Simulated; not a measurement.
# FH9O3Si3Sn: single points with varied inputs, part 2 of 2

Gaussian basis; the settings change from run to run. The steps go on from the part before.

**9. PBE/def2-SVP**

in.yaml reads:

```yaml
crystal:
  periodic: [false, false, false]
  atoms:
    - {symbol: F, position_ang: [1.358201, -1.455787, -1.373760]}
    - {symbol: Sn, position_ang: [0.276473, -0.101674, -0.600033]}
    - {symbol: O, position_ang: [-1.518216, -0.763851, -0.559472]}
    - {symbol: Si, position_ang: [-2.244030, -2.235121, -0.714390]}
    - {symbol: O, position_ang: [0.930316, 0.291306, 1.158777]}
    - {symbol: Si, position_ang: [0.840786, -0.438824, 2.632116]}
    - {symbol: O, position_ang: [0.393184, 1.477323, -1.665665]}
    - {symbol: Si, position_ang: [1.078788, 2.964847, -1.482954]}
    - {symbol: H, position_ang: [-2.210503, -2.686143, -2.128903]}
    - {symbol: H, position_ang: [-3.649361, -2.077636, -0.268268]}
    - {symbol: H, position_ang: [-1.557112, -3.245031, 0.133437]}
    - {symbol: H, position_ang: [0.132341, -1.743179, 2.517729]}
    - {symbol: H, position_ang: [0.097003, 0.441514, 3.567358]}
    - {symbol: H, position_ang: [2.214642, -0.665869, 3.143498]}
    - {symbol: H, position_ang: [2.525288, 2.838145, -1.166103]}
    - {symbol: H, position_ang: [0.903107, 3.686093, -2.766076]}
    - {symbol: H, position_ang: [0.409990, 3.713285, -0.387190]}
basis:
  gaussian: {orbitals: def2-SVP}
hamiltonian: {xc: {name: PBE}}
output: {forces: true}
```

Started as:

```console
$ dft run in.yaml --threads 4 --pin off --events-out ev --progress --plain --max-ram 66560MiB --backend cpu
```

The log of the run, shortened:

```text
Functional definition: PBE
  name "PBE"
  cite "Perdew, Burke & Ernzerhof, Phys. Rev. Lett. 77, 3865 (1996) doi:10.1103/PhysRevLett.77.3865"
  parent pbe
[...]
1978 factors; their error is unknown
[...]
mean field -38436.26156456 eV, -1412.5065594639 hartree, gradient 3.3e-5 eV, S^2 0.000000; 0 other end points of the search recorded, 0 dependent functions left out
[...]
reference -38436.26162298 eV, -1412.5065616107 hartree; 53, 53 occupied and 128, 128 virtual orbitals, 1978 factors
Total energy: -38436.26162298 eV, -1412.5065616107 hartree
Atom 0 at     1.358201    -1.455787    -1.373760 Å, force     0.738009    -0.924614    -0.532658 eV/Å
Atom 1 at     0.276473    -0.101674    -0.600033 Å, force    -0.006480     0.000648    -0.010383 eV/Å
Atom 2 at    -1.518216    -0.763851    -0.559472 Å, force    -0.708904     0.650123     0.161373 eV/Å
[...]
Atom 7 at     1.078788     2.964847    -1.482954 Å, force     0.357435     0.759204     0.127119 eV/Å
Atom 8 at    -2.210503    -2.686143    -2.128903 Å, force    -0.023131    -0.147855    -0.332152 eV/Å
Atom 9 at    -3.649361    -2.077636    -0.268268 Å, force    -0.328916     0.016213     0.098415 eV/Å
Atom 10 at    -1.557112    -3.245031     0.133437 Å, force     0.125584    -0.278900     0.194359 eV/Å
Atom 11 at     0.132341    -1.743179     2.517729 Å, force    -0.159927    -0.318915     0.026810 eV/Å
Atom 12 at     0.097003     0.441514     3.567358 Å, force    -0.168589     0.185274     0.250886 eV/Å
Atom 13 at     2.214642    -0.665869     3.143498 Å, force     0.313652    -0.065038     0.150435 eV/Å
Atom 14 at     2.525288     2.838145    -1.166103 Å, force     0.354530     0.020810     0.064324 eV/Å
Atom 15 at     0.903107     3.686093    -2.766076 Å, force    -0.032811     0.180071    -0.291313 eV/Å
Atom 16 at     0.409990     3.713285    -0.387190 Å, force    -0.138868     0.222673     0.246680 eV/Å
Dipole moment:    -0.105697     0.067455     0.181774 e Å
```

It took 2.4 s on 4 threads of AMD EPYC 7R13, shared host.

Largest force 1.297 eV/Å, dipole 1.06 D.

**10. RPBE/def2-TZVP**

Options: charge -1, multiplicity 2.

in.yaml: that of step 9 with these lines changed.

```diff
@@ -21,4 +21,5 @@
 basis:
-  gaussian: {orbitals: def2-SVP}
-hamiltonian: {xc: {name: PBE}}
-output: {forces: true}
+  gaussian: {orbitals: def2-TZVP}
+total_charge: -1
+magnetization: {spin_polarized: true, initial_magnetization: 1}
+hamiltonian: {xc: {name: RPBE}}
```

Started as:

```console
$ dft run in.yaml --threads 4 --pin off --events-out ev --progress --plain --max-ram 66560MiB --backend cuda --devices 0, --max-vram 37GiB
```

The log of the run:

```text
Functional definition: RPBE
  name "RPBE"
  cite "Hammer, Hansen & Nørskov, Phys. Rev. B 59, 7413 (1999) doi:10.1103/PhysRevB.59.7413"
  cite "Perdew, Burke & Ernzerhof, Phys. Rev. Lett. 77, 3865 (1996) doi:10.1103/PhysRevLett.77.3865"
  parameter kappa = 0.804
  parameter beta = 0.06672455060314922
  exchange = rpbe_x(kappa = kappa, mu = beta*pi^2/3)
  correlation = pbe_c(beta = beta)
2149 factors; their error is unknown
mean field evaluation 1: about -38464.6345 eV, gradient 6.2e1 eV
mean field evaluation 2: about -38394.3869 eV, gradient 1.5e2 eV
mean field evaluation 4: about -38477.2672 eV, gradient 1.5e1 eV
mean field evaluation 8: about -38477.9129 eV, gradient 3.5e-1 eV
mean field evaluation 16: about -38477.8914 eV, gradient 2.3e-3 eV
mean field -38477.89142884 eV, -1414.0364287584 hartree, gradient 3.3e-5 eV, S^2 0.750944; 2 other end points of the search recorded, 0 dependent functions left out
reference -38477.89150213 eV, -1414.0364314518 hartree; 54, 53 occupied and 285, 286 virtual orbitals, 2149 factors
Total energy: -38477.89150213 eV, -1414.0364314518 hartree
```

Run time: 12 s. Hardware: 1 × H100 (card shared with other runs) with 4 threads of AMD EPYC 7R13, shared host.

⟨S²⟩ 0.751.

**11. All runs side by side**

| level | charge | multiplicity | geometry | functions | energy (eV) | time |
| --- | --- | --- | --- | --- | --- | --- |
| B97/def2-TZVP | 0 | 1 | relaxed | 339 | -38473.272 | 4.5 s |
| PBE0/def2-TZVP | 0 | 1 | relaxed | 339 | -38460.093 | 3.7 s |
| wB97M-V/def2-SVPD | 1 | 2 | shaken | 268 | -38441.017 | 3 min |
| PBE/x2c-TZVPPall | 0 | 1 | relaxed | 436 | -200745.768 | 5.5 s |
| PBE0/def2-SVP | 1 | 2 | relaxed | 181 | -38428.670 | 2 min |
| wB97X-V/def2-SVP | 1 | 2 | relaxed, point charge | 181 | -38438.398 | 22 s |
| wB97X/def2-TZVPP | 0 | 1 | scaled | 426 | -38476.715 | 9.5 s |
| PBE/def2-SVP | 0 | 1 | relaxed | 181 | -38436.262 | 2.4 s |
| RPBE/def2-TZVP | -1 | 2 | relaxed | 339 | -38477.892 | 12 s |

**12. Results**

The summary covers parts 1 to 2.

| quantity | value |
| --- | --- |
| runs | 9 |
| quickest | PBE/def2-SVP, 2.4 s |
| slowest | wB97M-V/def2-SVPD, 3 min |
| spread of total energies, same state and geometry | 162309.5 eV |
| dipole, same state and geometry | 1.06 to 1.22 D |

What this shows: wB97M-V/def2-SVPD took 74 times as long as PBE/def2-SVP. The jobs differ in tasks and options as well as level. The totals spread over 162310 eV; they can't be compared across methods or bases. Some of these runs are scalar-relativistic and others not, which shifts the totals of all-electron atoms past neon by several eV an atom and more; core potentials, where a basis has them, take the core out of the total altogether. At the PBE0-D4/def2-TZVP geometry and in the same state, the sound runs without point charges leave forces up to 1.30 eV/Å (PBE/def2-SVP), against 2.0 eV/Å where the atoms were moved. At that geometry and state the dipole changes by 15 % between the lowest and highest value.
